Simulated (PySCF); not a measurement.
**C₂F₄O: NMR shifts, electronic excitations and K edges in gas and solvents**

Aim: compute the NMR shifts, electronic excitations and K edges of C₂F₄O (`O=C(F)C(F)(F)F`), and see what a dielectric continuum does where one was used.

Computed with PySCF 2.14.0, with density-fitted response routines of our own, on a single molecule, in the gas phase or a continuum. Atoms count from 0, in the outputs and in this text.

**Measured values to compare with.**

Wikipedia, Fluorine-19 nuclear magnetic resonance spectroscopy reports: 19F shift of F4, F5, F6 against CFCl3 (phase not stated) -76 ppm.

From E. Pretsch, P. Bühlmann, M. Badertscher, Structure Determination of Organic Compounds, 4th ed., Springer 2009, for a solution: 19F shift of F2 against CFCl3 15 ppm.

How close the calculation comes is told below.

## (1) The starting structure

7 atoms, charge 0, multiplicity 1; geometry from: GFN2-xTB. The atoms were then displaced at random by about 0.01 Å, so the start is not that level's minimum.

Bonds of the start (Å): O0–C1 1.16, C1–F2 1.32, C1–C3 1.52, C3–F4 1.33, C3–F5 1.35, C3–F6 1.34.

## (2) Relaxing the molecule at PBE0-D3(BJ)/def2-SVP

What the job is given:

```
{"job": {"xc": "PBE0", "basis": "def2-SVP", "d3": "d3bj", "grid": 1, "shake": 0.01, "kind": "geom"}, "charge": 0, "multiplicity": 1}
O      1.273810     1.189070    -0.770900
C      0.845860     0.218050    -0.302710
F      1.597810    -0.854290    -0.103660
C     -0.565510    -0.073840     0.173800
F     -0.624850    -0.393450     1.463910
F     -1.124370    -1.096170    -0.501910
F     -1.368810     0.981530    -0.008470
```

On the command line:

```sh
OMP_NUM_THREADS=1 python probes_run.py task.json out
```

This one command runs all jobs of the session in turn.

Output:

```text
step   0  E = -549.85022748  max force = 0.051748
step   1  E = -549.84844302  max force = 0.036652
step   2  E = -549.85189095  max force = 0.013260
step   3  E = -549.85269930  max force = 0.011898
step   4  E = -549.85354874  max force = 0.003108
step   5  E = -549.85361067  max force = 0.001431
step   6  E = -549.85362054  max force = 0.000650
step   7  E = -549.85362321  max force = 0.000158
optimisation converged
```

It took 24 s on 1 thread of Arm Neoverse V1, shared host; peak memory 0.4 GiB.

Step by step: (the energy doesn't fall at every step)

```
step  energy from step 0 (eV)  largest force component (eV/Å)
   0                   0.0000                          2.6610
   1                   0.0486                          1.8847
   2                  -0.0453                          0.6819
   3                  -0.0673                          0.6118
   4                  -0.0904                          0.1598
   5                  -0.0921                          0.0736
   6                  -0.0923                          0.0334
   7                  -0.0924                          0.0081
```

Distances of close pairs at the start and the end, largest changes first:

```csv
bond,before (Å),after (Å),change (Å)
C3–F6,1.339,1.317,-0.021
C1–C3,1.518,1.537,+0.019
C3–F5,1.347,1.328,-0.019
O0–C1,1.160,1.175,+0.016
C3–F4,1.330,1.327,-0.003
C1–F2,1.325,1.323,-0.002
```

The end geometry stands in the next job.

```
                         at the end point                value
rotational constants (GHz, main isotopes)  3.866, 2.507, 2.073
                        dipole moment (D)                 0.72
```

## (3) NMR shieldings: PBE0/pcSseg-1 in benzene

What the job is given:

```
{"job": {"kind": "nmr", "xc": "PBE0", "basis": "pcSseg-1", "solvent": "benzene", "pop": true}, "charge": 0, "multiplicity": 1}
O      1.328517     0.733756    -1.130987
C      0.756023    -0.086971    -0.514289
F      1.122485    -1.356036    -0.449556
C     -0.513112     0.127944     0.326277
F     -0.289300    -0.244734     1.580567
F     -1.504592    -0.604840    -0.167017
F     -0.860918     1.398350     0.304374
```

Level: GIAO PBE0/pcSseg-1 NMR shielding, non-relativistic, IEF-PCM benzene.

Output:

```text
coarse grid: 7608 points
cycle   1  E = -549.8884044492  dE =  1.464e+00  |g| = 1.230e+00  |ddm| = 2.414e+00
cycle   2  E = -549.2274046796  dE =  6.610e-01  |g| = 2.335e+00  |ddm| = 1.726e+00
cycle   3  E = -550.1416601591  dE = -9.143e-01  |g| = 2.694e-01  |ddm| = 1.231e+00
cycle   4  E = -550.1515061358  dE = -9.846e-03  |g| = 1.253e-01  |ddm| = 1.943e-01
cycle   5  E = -550.1539582117  dE = -2.452e-03  |g| = 1.435e-02  |ddm| = 6.020e-02
cycle   6  E = -550.1539877442  dE = -2.953e-05  |g| = 6.539e-03  |ddm| = 8.611e-03
cycle   7  E = -550.1539941397  dE = -6.396e-06  |g| = 1.367e-03  |ddm| = 3.178e-03
final grid: 80040 points
cycle   8  E = -550.2301415085  dE = -2.257e-05  |g| = 1.118e-02  |ddm| = 1.604e-02
cycle   9  E = -550.2300826396  dE =  5.887e-05  |g| = 2.149e-02  |ddm| = 1.577e-02
cycle  10  E = -550.2301626927  dE = -8.005e-05  |g| = 1.387e-03  |ddm| = 1.068e-02
cycle  11  E = -550.2301629800  dE = -2.873e-07  |g| = 2.095e-04  |ddm| = 7.448e-04
cycle  12  E = -550.2301629858  dE = -5.725e-09  |g| = 6.701e-05  |ddm| = 1.298e-04
cycle  13  E = -550.2301629866  dE = -8.520e-10  |g| = 1.264e-05  |ddm| = 4.901e-05
converged SCF energy = -550.2301629866

GIAO shielding tensors (ppm)
atom      isotropic    diamagn.    paramagn.     s11        s22        s33       span
  0 O     -116.201     398.471    -514.672   -383.239   -250.783    285.420    668.660
  1 C       28.433     250.922    -222.489    -87.181     53.908    118.572    205.753
  2 F      153.977     474.202    -320.225    -75.143    259.378    277.698    352.841
  3 C       66.288     239.401    -173.114     47.151     67.953     83.760     36.610
  4 F      264.220     471.658    -207.438    186.783    257.516    348.362    161.578
  5 F      263.279     471.660    -208.381    185.997    256.223    347.616    161.618
  6 F      268.627     470.986    -202.359    198.854    267.160    339.867    141.013
```

It took 7.2 s on 1 thread of Arm Neoverse V1, shared host; peak memory 0.64 GiB.

Shifts follow as δ = σ(reference) − σ, with reference shieldings (ppm) from runs at the same level and on the same kind of geometry: 13C TMS 184.9, 19F CFCl3 178.7, 17O H2O 338.8. The references are single molecules in the same continuum, so shifts against H2O, NH3, PH3, H3PO4 or CFCl3 are not on the usual liquid scales and can be off by tens of ppm. Atoms listed in one row are averaged.

```csv
atoms,environment,σ (ppm),δ (ppm),measured
C1,carbonyl carbon,28.4,156.4,–
C3,CF3 carbon,66.3,118.6,–
O0,carbonyl oxygen,-116.2,455.0,–
F2,fluorine bonded to C,154.0,24.8,15.0 [b]
"F4, F5, F6",fluorine of a CF3 group,265.4,-86.6,-76.0 [a]
```

Measured data from: [a] Wikipedia, Fluorine-19 nuclear magnetic resonance spectroscopy, against CFCl3; [b] solution; E. Pretsch, P. Bühlmann, M. Badertscher, Structure Determination of Organic Compounds, 4th ed., Springer 2009, against CFCl3.

Charges from the same density, by scheme (e):

| atoms | Mulliken | IAO | Hirshfeld | ESP fit |
| --- | --- | --- | --- | --- |
| O0 | -0.31 | -0.34 | -0.20 | -0.40 |
| C1 | 0.48 | 0.59 | 0.23 | 0.63 |
| F2 | -0.23 | -0.24 | -0.06 | -0.20 |
| C3 | 0.79 | 0.77 | 0.26 | 0.45 |
| F4, F5, F6 | -0.24 | -0.26 | -0.08 | -0.16 |

Mayer bond orders: O0–C1 2.10, C1–F2 1.02, C1–C3 0.89, C3–F4 1.02, C3–F5 1.02, C3–F6 1.05.

## (4) Nuclear shieldings: PBE0/pcSseg-1 in chloroform

The job, as its differences from that of step 3:

```diff
@@ -1,2 +1,2 @@
-{"job": {"kind": "nmr", "xc": "PBE0", "basis": "pcSseg-1", "solvent": "benzene", "pop": true}, "charge": 0, "multiplicity": 1}
+{"job": {"kind": "nmr", "xc": "PBE0", "basis": "pcSseg-1", "solvent": "chloroform", "pop": false}, "charge": 0, "multiplicity": 1}
 O      1.328517     0.733756    -1.130987
```

Method: GIAO PBE0/pcSseg-1 NMR shielding, non-relativistic, IEF-PCM chloroform.

Output:

```text
coarse grid: 7608 points
cycle   1  E = -549.8927424461  dE =  1.460e+00  |g| = 1.223e+00  |ddm| = 2.414e+00
cycle   2  E = -549.2667852230  dE =  6.260e-01  |g| = 2.289e+00  |ddm| = 1.688e+00
cycle   3  E = -550.1442367637  dE = -8.775e-01  |g| = 2.526e-01  |ddm| = 1.191e+00
cycle   4  E = -550.1527145823  dE = -8.478e-03  |g| = 1.210e-01  |ddm| = 1.817e-01
cycle   5  E = -550.1549938557  dE = -2.279e-03  |g| = 1.337e-02  |ddm| = 5.803e-02
cycle   6  E = -550.1550195758  dE = -2.572e-05  |g| = 6.083e-03  |ddm| = 8.191e-03
cycle   7  E = -550.1550251146  dE = -5.539e-06  |g| = 1.325e-03  |ddm| = 2.937e-03
final grid: 80040 points
cycle   8  E = -550.2311751121  dE = -2.323e-05  |g| = 1.100e-02  |ddm| = 1.596e-02
cycle   9  E = -550.2311208658  dE =  5.425e-05  |g| = 2.081e-02  |ddm| = 1.526e-02
cycle  10  E = -550.2311956082  dE = -7.474e-05  |g| = 1.304e-03  |ddm| = 1.024e-02
cycle  11  E = -550.2311958604  dE = -2.522e-07  |g| = 2.106e-04  |ddm| = 7.023e-04
cycle  12  E = -550.2311958662  dE = -5.811e-09  |g| = 6.505e-05  |ddm| = 1.286e-04
cycle  13  E = -550.2311958670  dE = -7.990e-10  |g| = 1.170e-05  |ddm| = 4.745e-05
converged SCF energy = -550.2311958670

GIAO shielding tensors (ppm)
atom      isotropic    diamagn.    paramagn.     s11        s22        s33       span
  0 O     -111.210     398.670    -509.880   -375.590   -244.103    286.061    661.651
  1 C       28.139     250.813    -222.674    -86.918     53.932    117.402    204.321
  2 F      154.058     474.182    -320.124    -75.121    259.735    277.560    352.681
  3 C       66.254     239.390    -173.136     47.136     68.003     83.624     36.489
  4 F      264.275     471.667    -207.392    186.812    257.568    348.445    161.632
  5 F      263.334     471.669    -208.335    186.020    256.293    347.688    161.668
  6 F      269.167     471.036    -201.869    199.345    267.699    340.458    141.113
```

Wall time 6 s (1 thread of Arm Neoverse V1, shared host); peak memory 0.64 GiB.

In short: δ C1 157.0, C3 118.9, O0 452.2, F2 25.6 ppm.

## (5) NMR shieldings: PBE0/pcSseg-1 in dichloromethane

The job, as its differences from that of step 4:

```diff
@@ -1,2 +1,2 @@
-{"job": {"kind": "nmr", "xc": "PBE0", "basis": "pcSseg-1", "solvent": "chloroform", "pop": false}, "charge": 0, "multiplicity": 1}
+{"job": {"kind": "nmr", "xc": "PBE0", "basis": "pcSseg-1", "solvent": "dichloromethane", "pop": false}, "charge": 0, "multiplicity": 1}
 O      1.328517     0.733756    -1.130987
```

With the program's defaults for keys left out, this is: GIAO PBE0/pcSseg-1 NMR shielding, non-relativistic, IEF-PCM dichloromethane.

Output:

```text
coarse grid: 7608 points
cycle   1  E = -549.8950529138  dE =  1.457e+00  |g| = 1.219e+00  |ddm| = 2.414e+00
cycle   2  E = -549.2863491130  dE =  6.087e-01  |g| = 2.266e+00  |ddm| = 1.669e+00
cycle   3  E = -550.1454971561  dE = -8.591e-01  |g| = 2.447e-01  |ddm| = 1.172e+00
cycle   4  E = -550.1533702100  dE = -7.873e-03  |g| = 1.187e-01  |ddm| = 1.758e-01
cycle   5  E = -550.1555643726  dE = -2.194e-03  |g| = 1.294e-02  |ddm| = 5.694e-02
cycle   6  E = -550.1555884977  dE = -2.413e-05  |g| = 5.866e-03  |ddm| = 8.010e-03
cycle   7  E = -550.1555936517  dE = -5.154e-06  |g| = 1.301e-03  |ddm| = 2.828e-03
final grid: 80040 points
cycle   8  E = -550.2317450337  dE = -2.356e-05  |g| = 1.091e-02  |ddm| = 1.593e-02
cycle   9  E = -550.2316930151  dE =  5.202e-05  |g| = 2.047e-02  |ddm| = 1.501e-02
cycle  10  E = -550.2317651752  dE = -7.216e-05  |g| = 1.265e-03  |ddm| = 1.002e-02
cycle  11  E = -550.2317654118  dE = -2.366e-07  |g| = 2.112e-04  |ddm| = 6.826e-04
cycle  12  E = -550.2317654176  dE = -5.857e-09  |g| = 6.400e-05  |ddm| = 1.281e-04
cycle  13  E = -550.2317654184  dE = -7.742e-10  |g| = 1.129e-05  |ddm| = 4.662e-05
converged SCF energy = -550.2317654184

GIAO shielding tensors (ppm)
atom      isotropic    diamagn.    paramagn.     s11        s22        s33       span
  0 O     -108.528     398.776    -507.303   -371.494   -240.489    286.401    657.895
  1 C       27.983     250.753    -222.770    -86.780     53.942    116.786    203.566
  2 F      154.136     474.173    -320.036    -75.047    259.934    277.523    352.570
  3 C       66.236     239.385    -173.149     47.131     68.028     83.548     36.418
  4 F      264.314     471.673    -207.360    186.834    257.608    348.499    161.665
  5 F      263.370     471.674    -208.304    186.036    256.339    347.735    161.698
  6 F      269.475     471.065    -201.590    199.624    268.009    340.793    141.169
```

It took 6.2 s on 1 thread of Arm Neoverse V1, shared host; peak memory 0.64 GiB.

In short: δ C1 157.3, C3 119.1, O0 450.6, F2 25.9 ppm.

## (6) Nuclear shieldings: WP04/pcSseg-1 in chloroform

The job, as its differences from that of step 5:

```diff
@@ -1,2 +1,2 @@
-{"job": {"kind": "nmr", "xc": "PBE0", "basis": "pcSseg-1", "solvent": "dichloromethane", "pop": false}, "charge": 0, "multiplicity": 1}
+{"job": {"kind": "nmr", "xc": "WP04", "basis": "pcSseg-1", "solvent": "chloroform", "pop": false}, "charge": 0, "multiplicity": 1}
 O      1.328517     0.733756    -1.130987
```

Method: GIAO WP04/pcSseg-1 NMR shielding, non-relativistic, IEF-PCM chloroform.

Output:

```text
coarse grid: 7608 points
cycle   1  E = -559.9460173645  dE =  1.532e+00  |g| = 1.750e+00  |ddm| = 2.451e+00
cycle   2  E = -558.2776819645  dE =  1.668e+00  |g| = 3.574e+00  |ddm| = 2.484e+00
cycle   3  E = -560.3781633305  dE = -2.100e+00  |g| = 4.783e-01  |ddm| = 1.957e+00
cycle   4  E = -560.4033293941  dE = -2.517e-02  |g| = 2.988e-01  |ddm| = 3.783e-01
cycle   5  E = -560.4175916344  dE = -1.426e-02  |g| = 4.624e-02  |ddm| = 1.548e-01
cycle   6  E = -560.4179850954  dE = -3.935e-04  |g| = 1.108e-02  |ddm| = 3.061e-02
cycle   7  E = -560.4179999266  dE = -1.483e-05  |g| = 4.790e-03  |ddm| = 5.817e-03
cycle   8  E = -560.4180035306  dE = -3.604e-06  |g| = 6.169e-04  |ddm| = 2.100e-03
final grid: 80040 points
cycle   9  E = -560.5208169151  dE = -4.469e-05  |g| = 8.725e-03  |ddm| = 1.818e-02
cycle  10  E = -560.5207759746  dE =  4.094e-05  |g| = 1.776e-02  |ddm| = 1.176e-02
cycle  11  E = -560.5208281653  dE = -5.219e-05  |g| = 2.116e-03  |ddm| = 8.527e-03
cycle  12  E = -560.5208288738  dE = -7.085e-07  |g| = 2.826e-04  |ddm| = 1.072e-03
cycle  13  E = -560.5208288856  dE = -1.179e-08  |g| = 1.013e-04  |ddm| = 1.959e-04
cycle  14  E = -560.5208288871  dE = -1.513e-09  |g| = 3.936e-05  |ddm| = 6.136e-05
cycle  15  E = -560.5208288873  dE = -2.192e-10  |g| = 4.966e-06  |ddm| = 1.903e-05
converged SCF energy = -560.5208288873

GIAO shielding tensors (ppm)
atom      isotropic    diamagn.    paramagn.     s11        s22        s33       span
  0 O     -115.793     400.194    -515.986   -372.360   -248.684    273.666    646.025
  1 C       16.805     252.001    -235.196   -101.164     39.403    112.177    213.341
  2 F      152.041     476.740    -324.699    -76.236    254.692    277.669    353.905
  3 C       50.420     240.682    -190.263     30.805     52.375     68.079     37.274
  4 F      259.097     474.254    -215.157    177.269    245.962    354.060    176.791
  5 F      258.199     474.258    -216.059    176.526    244.761    353.311    176.784
  6 F      263.833     473.609    -209.776    189.765    254.859    346.875    157.110
```

It took 6.5 s on 1 thread of Arm Neoverse V1, shared host; peak memory 0.64 GiB.

This run: δ C1 156.3, C3 122.7, O0 440.7, F2 27.9 ppm.

## (7) NMR shieldings: wB97X-D/pcSseg-1 in chloroform

The job, as its differences from that of step 6:

```diff
@@ -1,2 +1,2 @@
-{"job": {"kind": "nmr", "xc": "WP04", "basis": "pcSseg-1", "solvent": "chloroform", "pop": false}, "charge": 0, "multiplicity": 1}
+{"job": {"kind": "nmr", "xc": "wB97X-D", "basis": "pcSseg-1", "solvent": "chloroform", "pop": false}, "charge": 0, "multiplicity": 1}
 O      1.328517     0.733756    -1.130987
```

Level: GIAO wB97X-D/pcSseg-1 NMR shielding, non-relativistic, IEF-PCM chloroform.

Output:

```text
coarse grid: 7608 points
cycle   1  E = -550.2015274907  dE =  1.546e+00  |g| = 1.346e+00  |ddm| = 2.366e+00
cycle   2  E = -549.9497728811  dE =  2.518e-01  |g| = 1.909e+00  |ddm| = 1.490e+00
cycle   3  E = -550.5266619729  dE = -5.769e-01  |g| = 1.523e-01  |ddm| = 8.733e-01
cycle   4  E = -550.5294539923  dE = -2.792e-03  |g| = 9.083e-02  |ddm| = 1.075e-01
cycle   5  E = -550.5306979598  dE = -1.244e-03  |g| = 1.167e-02  |ddm| = 4.247e-02
cycle   6  E = -550.5307256803  dE = -2.772e-05  |g| = 4.264e-03  |ddm| = 9.392e-03
cycle   7  E = -550.5307300146  dE = -4.334e-06  |g| = 1.730e-03  |ddm| = 3.749e-03
final grid: 80040 points
cycle   8  E = -550.6064621165  dE = -1.116e-04  |g| = 8.522e-03  |ddm| = 2.966e-02
cycle   9  E = -550.6064618283  dE =  2.882e-07  |g| = 8.962e-03  |ddm| = 8.136e-03
cycle  10  E = -550.6064720434  dE = -1.022e-05  |g| = 9.614e-04  |ddm| = 3.712e-03
cycle  11  E = -550.6064721772  dE = -1.338e-07  |g| = 4.172e-04  |ddm| = 7.783e-04
cycle  12  E = -550.6064722052  dE = -2.799e-08  |g| = 1.849e-04  |ddm| = 2.989e-04
cycle  13  E = -550.6064722112  dE = -6.045e-09  |g| = 2.258e-05  |ddm| = 1.303e-04
cycle  14  E = -550.6064722115  dE = -2.310e-10  |g| = 1.531e-05  |ddm| = 4.079e-05
converged SCF energy = -550.6064722115

GIAO shielding tensors (ppm)
atom      isotropic    diamagn.    paramagn.     s11        s22        s33       span
  0 O     -110.410     399.210    -509.620   -375.380   -243.834    287.984    663.364
  1 C       27.718     250.910    -223.192    -88.689     53.826    118.017    206.706
  2 F      159.855     474.467    -314.611    -66.564    261.144    284.986    351.551
  3 C       66.315     239.455    -173.140     47.540     67.971     83.434     35.895
  4 F      267.321     471.986    -204.666    188.984    260.703    352.274    163.290
  5 F      266.453     471.989    -205.536    188.241    259.528    351.589    163.348
  6 F      271.939     471.348    -199.409    201.220    270.760    343.838    142.618
```

Run time: 8.2 s. Hardware: 1 thread of Arm Neoverse V1, shared host; peak memory 0.65 GiB.

In short: δ C1 157.6, C3 119.0, O0 450.0, F2 29.6 ppm.

## (8) Excited states and response: wB97X-D/def2-SVPD

The job, as its differences from that of step 7:

```diff
@@ -1,2 +1,2 @@
-{"job": {"kind": "nmr", "xc": "wB97X-D", "basis": "pcSseg-1", "solvent": "chloroform", "pop": false}, "charge": 0, "multiplicity": 1}
+{"job": {"kind": "uv", "xc": "wB97X-D", "basis": "def2-SVPD", "dynamic": true, "nstates": 6, "ntriplets": 0}, "charge": 0, "multiplicity": 1}
 O      1.328517     0.733756    -1.130987
```

Method: TDDFT wB97X-D/def2-SVPD, vertical, gas phase, core orbitals frozen in the response.

Output:

```text
coarse grid: 7608 points
cycle   1  E = -549.8630831699  dE =  1.517e+00  |g| = 1.297e+00  |ddm| = 3.115e+00
cycle   2  E = -549.5705885802  dE =  2.925e-01  |g| = 1.912e+00  |ddm| = 2.433e+00
cycle   3  E = -550.1806682824  dE = -6.101e-01  |g| = 1.806e-01  |ddm| = 1.484e+00
cycle   4  E = -550.1852908584  dE = -4.623e-03  |g| = 9.138e-02  |ddm| = 1.903e-01
cycle   5  E = -550.1866684286  dE = -1.378e-03  |g| = 1.358e-02  |ddm| = 7.362e-02
cycle   6  E = -550.1867057147  dE = -3.729e-05  |g| = 4.794e-03  |ddm| = 1.736e-02
cycle   7  E = -550.1867112545  dE = -5.540e-06  |g| = 2.011e-03  |ddm| = 7.502e-03
final grid: 80040 points
cycle   8  E = -550.2609090105  dE = -1.344e-04  |g| = 8.742e-03  |ddm| = 1.389e-01
cycle   9  E = -550.2609083942  dE =  6.163e-07  |g| = 1.005e-02  |ddm| = 2.148e-02
cycle  10  E = -550.2609232799  dE = -1.489e-05  |g| = 1.129e-03  |ddm| = 6.034e-03
cycle  11  E = -550.2609234543  dE = -1.744e-07  |g| = 6.298e-04  |ddm| = 1.854e-03
cycle  12  E = -550.2609235291  dE = -7.475e-08  |g| = 2.455e-04  |ddm| = 8.620e-04
cycle  13  E = -550.2609235405  dE = -1.146e-08  |g| = 3.087e-05  |ddm| = 2.377e-04
cycle  14  E = -550.2609235409  dE = -3.881e-10  |g| = 2.065e-05  |ddm| = 7.593e-05
converged SCF energy = -550.2609235409

Static polarisability (au): isotropic 31.175, principal 26.565 31.424 35.537

Singlet excitations
state   eV       nm        f      main configurations
  1   5.8149    213.2   0.00122   H->L 0.97
  2   8.5087    145.7   0.00090   H-2->L 0.94
  3   9.3306    132.9   0.11008   H-1->L 0.77, H->L+1 0.09
  4   9.9202    125.0   0.00078   H-3->L 0.97
  5   9.9438    124.7   0.06669   H->L+1 0.76, H-1->L 0.09
  6  10.4185    119.0   0.00093   H-5->L 0.93
```

It took 17 s on 1 thread of Arm Neoverse V1, shared host; peak memory 0.69 GiB.

The orbitals next to the gap, with their largest atomic shares:

| orbital | eV | atoms |
| --- | --- | --- |
| HOMO−3 | -14.91 | F6 35 %, F5 33 %, F4 32 % |
| HOMO−2 | -14.41 | F2 34 %, F6 21 %, O0 17 % |
| HOMO−1 | -14.16 | O0 51 %, F2 28 %, C1 18 % |
| HOMO | -12.22 | O0 62 %, C1 11 %, F2 9 % |
| LUMO | -0.11 | C1 40 %, O0 34 %, F2 10 % |
| LUMO+1 | 2.12 | C1 36 %, C3 19 %, F2 13 % |
| LUMO+2 | 3.07 | F6 21 %, O0 16 %, F5 16 % |

With each of the 6 states as a Gaussian band of 0.4 eV half-width at 1/e, the curve within the window shown has maxima at 214 nm (ε 49), 133 nm (ε 4,700) L/(mol cm). Beyond the last state computed it falls off for lack of states. The curve at chosen wavelengths:

| nm | ε (L/mol/cm) |
| --- | --- |
| 116 | 86 |
| 121 | 1428 |
| 126 | 3381 |
| 131 | 4565 |
| 136 | 3589 |
| 140 | 1248 |
| 145 | 155 |
| 150 | 31 |
| 155 | 8 |
| 160 | 1 |
| 165 | 0 |
| 170 | 0 |
| 175 | 0 |
| 179 | 0 |
| 184 | 0 |
| 189 | 1 |
| 194 | 6 |
| 199 | 16 |
| 204 | 31 |
| 209 | 45 |
| 214 | 49 |
| 218 | 45 |
| 223 | 34 |
| 228 | 21 |
| 233 | 11 |
| 238 | 5 |

Further results of this job:

| property | computed |
| --- | --- |
| dipole moment (D) | 0.76 |
| polarisability (Å³) | 4.62 |
| HOMO–LUMO gap (eV) | 12.12 |
| −ε(HOMO) (eV) | 12.22 |
| C6 with itself (au) | 590 |

(Part 1 of 2 ends here.)
